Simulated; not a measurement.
# GaP (triplet): correlated methods under varied settings, part 2 of 2

Gaussian basis; the settings change from run to run. Earlier steps stand in the parts before.

**4. CCSDT on UHF/6-31G***

in.yaml reads:

```yaml
crystal:
  periodic: [false, false, false]
  atoms:
    - {symbol: P, position_ang: [0.000000, 0.000000, 0.000000]}
    - {symbol: Ga, position_ang: [0.000000, 0.000000, 2.354100]}
basis:
  gaussian: {orbitals: "6-31G*"}
magnetization: {spin_polarized: true, initial_magnetization: 2}
correlation: {method: ccsdt, electrons: outside_noble_gas, diis_vectors: 2}
output: {forces: true}
```

Run with:

```console
$ dft run in.yaml --threads 1 --pin off --events-out ev --progress --plain --max-ram 2393MiB
```

Standard output:

```text
Functional definition: HF
  name "HF"
  cite "Fock, Z. Phys. 61, 126 (1930) doi:10.1007/BF01340294"
  parent pbe
  exchange = exact_x
  correlation = 0
823 factors; integrals over basis functions are off by at most 1.2e-7 eV
mean field evaluation 1: about -61595.9586 eV, gradient 8.6e0 eV
mean field evaluation 2: about -61595.9746 eV, gradient 8.7e0 eV
mean field evaluation 4: about -61596.9210 eV, gradient 1.6e0 eV
mean field evaluation 8: about -61596.9754 eV, gradient 5.3e-2 eV
mean field evaluation 16: about -61597.0240 eV, gradient 5.5e-1 eV
mean field evaluation 32: about -61597.4632 eV, gradient 5.7e-4 eV
mean field evaluation 64: about -61596.9755 eV, gradient 1.0e-3 eV
mean field evaluation 96: about -61596.9468 eV, gradient 1.2e0 eV
mean field evaluation 128: about -61593.6497 eV, gradient 8.5e0 eV
mean field evaluation 160: about -61597.4544 eV, gradient 3.5e-1 eV
mean field evaluation 192: about -61596.9926 eV, gradient 3.0e0 eV
mean field evaluation 224: about -61595.3349 eV, gradient 1.2e0 eV
mean field evaluation 256: about -61597.4616 eV, gradient 2.6e-1 eV
mean field evaluation 288: about -61595.3501 eV, gradient 4.6e-4 eV
mean field evaluation 320: about -61596.9716 eV, gradient 1.4e-1 eV
mean field evaluation 352: about -61596.9755 eV, gradient 2.1e-2 eV
mean field evaluation 384: about -61595.1208 eV, gradient 8.3e-1 eV
mean field evaluation 416: about -61593.5990 eV, gradient 8.4e0 eV
mean field evaluation 448: about -61597.4632 eV, gradient 8.7e-4 eV
mean field evaluation 480: about -61595.3501 eV, gradient 7.4e-3 eV
mean field evaluation 512: about -61595.0938 eV, gradient 1.3e0 eV
mean field evaluation 544: about -61593.6398 eV, gradient 7.0e0 eV
mean field evaluation 576: about -61593.5658 eV, gradient 6.5e-1 eV
mean field evaluation 608: about -61593.7116 eV, gradient 5.6e-1 eV
mean field evaluation 640: about -61592.5521 eV, gradient 1.2e1 eV
mean field evaluation 672: about -61596.9745 eV, gradient 8.6e-2 eV
mean field evaluation 704: about -61594.5499 eV, gradient 5.3e0 eV
mean field evaluation 736: about -61593.6981 eV, gradient 6.6e0 eV
mean field evaluation 768: about -61594.0248 eV, gradient 5.8e-2 eV
mean field evaluation 800: about -61593.5229 eV, gradient 5.4e-1 eV
mean field evaluation 832: about -61595.3452 eV, gradient 2.5e-1 eV
mean field evaluation 864: about -61596.9755 eV, gradient 3.7e-4 eV
mean field evaluation 896: about -61593.3498 eV, gradient 5.7e0 eV
mean field evaluation 928: about -61594.7677 eV, gradient 1.0e1 eV
mean field evaluation 960: about -61592.4844 eV, gradient 7.0e-1 eV
mean field evaluation 992: about -61596.7716 eV, gradient 1.6e0 eV
mean field evaluation 1024: about -61596.9755 eV, gradient 7.2e-3 eV
mean field evaluation 1056: about -61596.5412 eV, gradient 1.7e0 eV
mean field evaluation 1088: about -61597.4632 eV, gradient 8.2e-3 eV
mean field evaluation 1120: about -61597.4279 eV, gradient 4.7e-1 eV
mean field evaluation 1152: about -61597.3103 eV, gradient 1.2e0 eV
mean field evaluation 1184: about -61597.4632 eV, gradient 7.9e-4 eV
mean field evaluation 1216: about -61595.9835 eV, gradient 2.1e0 eV
mean field evaluation 1248: about -61597.4590 eV, gradient 4.6e-1 eV
mean field evaluation 1280: about -61593.9110 eV, gradient 3.8e-2 eV
mean field evaluation 1312: about -61595.1292 eV, gradient 3.0e-3 eV
mean field evaluation 1344: about -61593.7334 eV, gradient 2.7e-2 eV
mean field evaluation 1376: about -61594.0236 eV, gradient 3.2e-1 eV
mean field evaluation 1408: about -61592.3157 eV, gradient 5.3e-2 eV
mean field evaluation 1440: about -61592.3007 eV, gradient 1.4e0 eV
mean field evaluation 1472: about -61592.7431 eV, gradient 2.1e0 eV
mean field evaluation 1504: about -61595.1021 eV, gradient 1.4e-1 eV
mean field -61597.46319251 eV, -2263.6650200644 hartree, gradient 1.9e-8 eV, S^2 2.022446; 23 other end points of the search recorded, 0 dependent functions left out
determinant -61597.46319251 eV, -2263.6650200644 hartree, with singles and doubles -61601.21475345 eV, -2263.8028873862 hartree
determinant -61596.97548366 eV, -2263.6470970950 hartree, with singles and doubles -61600.98483650 eV, -2263.7944380942 hartree
determinant -61595.35008089 eV, -2263.5873646449 hartree, with singles and doubles -61598.67711156 eV, -2263.7096307668 hartree
determinant -61595.12924608 eV, -2263.5792491153 hartree, with singles and doubles -61598.58825250 eV, -2263.7063652566 hartree
determinant -61594.07931853 eV, -2263.5406649893 hartree, with singles and doubles -61597.88678832 eV, -2263.6805869235 hartree
determinant -61594.02481065 eV, -2263.5386618620 hartree, with singles and doubles -61598.35961753 eV, -2263.6979630765 hartree
determinant -61597.46319251 eV, -2263.6650200644 hartree, with singles and doubles -61601.21650184 eV, -2263.8029516385 hartree
determinant -61596.97548366 eV, -2263.6470970950 hartree, with singles and doubles -61600.98527296 eV, -2263.7944541337 hartree
determinant -61597.46317141 eV, -2263.6650192892 hartree, with singles and doubles -61601.21675306 eV, -2263.8029608705 hartree
determinant -61597.46317141 eV, -2263.6650192892 hartree, with singles and doubles -61601.21666331 eV, -2263.8029575724 hartree
19 core orbitals not correlated: weight in the atoms' cores, before any rotation towards them, 0.998 or more for the frozen orbitals, at most 0.002 for the correlated occupied ones
reference -61597.46317141 eV, -2263.6650192892 hartree; 5, 3 occupied and 30, 32 virtual orbitals, 823 factors
second order -2.93917346 eV of doubles, -0.00000000 eV of singles
cycle   1  -3.49296607 eV  change   -5.5e-1 eV  update   8.0e-2
cycle   2  -3.84468675 eV  change   -3.5e-1 eV  update   3.7e-2
cycle   3  -3.88819570 eV  change   -4.4e-2 eV  update   1.5e-2
cycle   4  -3.89457972 eV  change   -6.4e-3 eV  update   6.7e-3
cycle   5  -3.89614475 eV  change   -1.6e-3 eV  update   4.0e-3
cycle   6  -3.89383754 eV  change    2.3e-3 eV  update   2.0e-3
cycle   7  -3.89199967 eV  change    1.8e-3 eV  update   1.3e-3
cycle   8  -3.89152093 eV  change    4.8e-4 eV  update   7.5e-4
cycle   9  -3.89128265 eV  change    2.4e-4 eV  update   4.5e-4
cycle  10  -3.89119437 eV  change    8.8e-5 eV  update   3.0e-4
cycle  11  -3.89113935 eV  change    5.5e-5 eV  update   1.7e-4
cycle  12  -3.89114236 eV  change   -3.0e-6 eV  update   1.1e-4
cycle  13  -3.89112429 eV  change    1.8e-5 eV  update   7.0e-5
cycle  14  -3.89112348 eV  change    8.1e-7 eV  update   4.7e-5
cycle  15  -3.89111512 eV  change    8.4e-6 eV  update   3.5e-5
cycle  16  -3.89111118 eV  change    3.9e-6 eV  update   2.5e-5
cycle  17  -3.89110457 eV  change    6.6e-6 eV  update   1.8e-5
cycle  18  -3.89110001 eV  change    4.6e-6 eV  update   1.3e-5
cycle  19  -3.89109652 eV  change    3.5e-6 eV  update   8.2e-6
cycle  20  -3.89109633 eV  change    1.9e-7 eV  update   5.2e-6
cycle  21  -3.89109632 eV  change    5.5e-9 eV  update   3.5e-6
cycle  22  -3.89109715 eV  change   -8.3e-7 eV  update   2.4e-6
cycle  23  -3.89109782 eV  change   -6.6e-7 eV  update   1.7e-6
cycle  24  -3.89109874 eV  change   -9.2e-7 eV  update   1.3e-6
cycle  25  -3.89109920 eV  change   -4.6e-7 eV  update   9.3e-7
the calculation of the forces begins
Total energy: -61601.35427061 eV, -2263.8080145473 hartree
Atom 0 at     0.000000     0.000000     0.000000 Å, force     0.000000    -0.000000    -1.049661 eV/Å
Atom 1 at     0.000000     0.000000     2.354100 Å, force     0.000000     0.000000     1.049661 eV/Å
Dipole moment:    -0.000000     0.000000     0.124101 e Å
```

Wall time 59 s (1 thread of Arm Neoverse V2, shared host); peak memory 0.51 GiB.

From the report: ⟨S²⟩ of the determinant 2.017 (pure triplet: 2.00); correlation -3.8911 eV; T1 0.021; largest double amplitude 0.05.

**5. CCSD(T)/aug-cc-pVDZ**

in.yaml reads:

```yaml
crystal:
  periodic: [false, false, false]
  atoms:
    - {symbol: P, position_ang: [0.000000, 0.000000, 0.000000]}
    - {symbol: Ga, position_ang: [0.000000, 0.000000, 2.354100]}
basis:
  gaussian: {orbitals: aug-cc-pVDZ}
magnetization: {spin_polarized: true, initial_magnetization: 2}
hamiltonian: {xc: {name: B3LYP}}
correlation: {method: ccsd_t, electrons: valence}
```

The command is unchanged.

Standard output:

```text
Functional definition: B3LYP
  name "B3LYP"
  cite "Stephens, Devlin, Chabalowski & Frisch, J. Phys. Chem. 98, 11623 (1994) doi:10.1021/j100096a001"
  cite "Becke, Phys. Rev. A 38, 3098 (1988) doi:10.1103/PhysRevA.38.3098"
  cite "Lee, Yang & Parr, Phys. Rev. B 37, 785 (1988) doi:10.1103/PhysRevB.37.785"
  cite "Vosko, Wilk & Nusair, Can. J. Phys. 58, 1200 (1980) doi:10.1139/p80-159"
  parameter a0 = 0.2
  parameter ax = 0.72
  parameter ac = 0.81
  exchange = (1 - a0 - ax)*slater_x + ax*b88_x + a0*exact_x
  correlation = (1 - ac)*vwn_rpa_c + ac*lyp_c
690 factors; integrals over basis functions are off by at most 6.2e-4 eV
mean field evaluation 1: about -61664.0486 eV, gradient 1.4e1 eV
mean field evaluation 2: about -61664.0483 eV, gradient 1.4e1 eV
mean field evaluation 4: about -61665.8139 eV, gradient 3.0e0 eV
mean field evaluation 8: about -61665.9145 eV, gradient 4.9e-2 eV
mean field evaluation 16: about -61665.9146 eV, gradient 3.7e-5 eV
mean field evaluation 32: about -61666.0125 eV, gradient 2.3e-2 eV
mean field evaluation 64: about -61665.9903 eV, gradient 1.6e-1 eV
mean field evaluation 96: about -61666.0110 eV, gradient 4.1e-2 eV
mean field evaluation 128: about -61666.0124 eV, gradient 2.8e-2 eV
mean field evaluation 160: about -61665.9146 eV, gradient 1.8e-2 eV
mean field -61666.01257064 eV, -2266.1841632463 hartree, gradient 2.2e-6 eV, S^2 2.004914; 10 other end points of the search recorded, 0 dependent functions left out
14 core orbitals not correlated: weight in the atoms' cores, before any rotation towards them, 1.000 or more for the frozen orbitals, at most 0.000 for the correlated occupied ones
reference -61604.31046245 eV, -2263.9166525937 hartree; 10, 8 occupied and 39, 41 virtual orbitals, 690 factors
second order -4.11276476 eV of doubles, -0.35773973 eV of singles
cycle   1  -4.80814164 eV  change   -3.5e-1 eV  update   7.5e-2
cycle   2  -5.03074156 eV  change   -2.2e-1 eV  update   2.7e-2
cycle   3  -5.06818506 eV  change   -3.7e-2 eV  update   1.1e-2
cycle   4  -5.07178266 eV  change   -3.6e-3 eV  update   3.3e-3
cycle   5  -5.07189077 eV  change   -1.1e-4 eV  update   1.0e-3
cycle   6  -5.07173404 eV  change    1.6e-4 eV  update   4.5e-4
cycle   7  -5.07181078 eV  change   -7.7e-5 eV  update   2.0e-4
cycle   8  -5.07187337 eV  change   -6.3e-5 eV  update   7.5e-5
cycle   9  -5.07187770 eV  change   -4.3e-6 eV  update   3.1e-5
cycle  10  -5.07186936 eV  change    8.3e-6 eV  update   1.1e-5
perturbative correction -0.20317508 eV, -0.0074665466 hartree
Total energy: -61609.58550690 eV, -2264.1105069016 hartree
```

Wall time 29 s (1 thread of Arm Neoverse V2, shared host).

From the report: ⟨S²⟩ of the determinant 2.005 (pure triplet: 2.00); correlation -5.2750 eV; T1 0.017; largest double amplitude 0.04. The orbitals are Kohn-Sham ones, so correlation energy and T1 don't compare with those on Hartree-Fock orbitals.

**6. All runs side by side**

 † marks a result that the program doubts.

| level | correlated | functions | energy (eV) | time |
| --- | --- | --- | --- | --- |
| BCCD on UHF/6-31G † | outside noble gas | 42 | -61597.5222 | 15 s |
| MP2 on ROHF/def2-mTZVP | outside noble gas | 58 | -61608.5892 | 8.5 s |
| CCSDT on UHF/6-31G* | outside noble gas | 54 | -61601.3543 | 59 s |
| CCSD(T)/aug-cc-pVDZ (on B3LYP orbitals) | valence | 63 | -61609.5855 | 29 s |

**7. Summary of results**

What follows sums up all 2 parts.

| quantity | value |
| --- | --- |
| runs | 4 |
| quickest | MP2 on ROHF/def2-mTZVP, 8.5 s |
| slowest | CCSDT on UHF/6-31G*, 59 s |

What this shows: Total energies in different bases, with other cores or another treatment of relativity can't be set against each other. CCSDT on UHF/6-31G* took 7 times as long as MP2 on ROHF/def2-mTZVP; the jobs differ in more than the method.
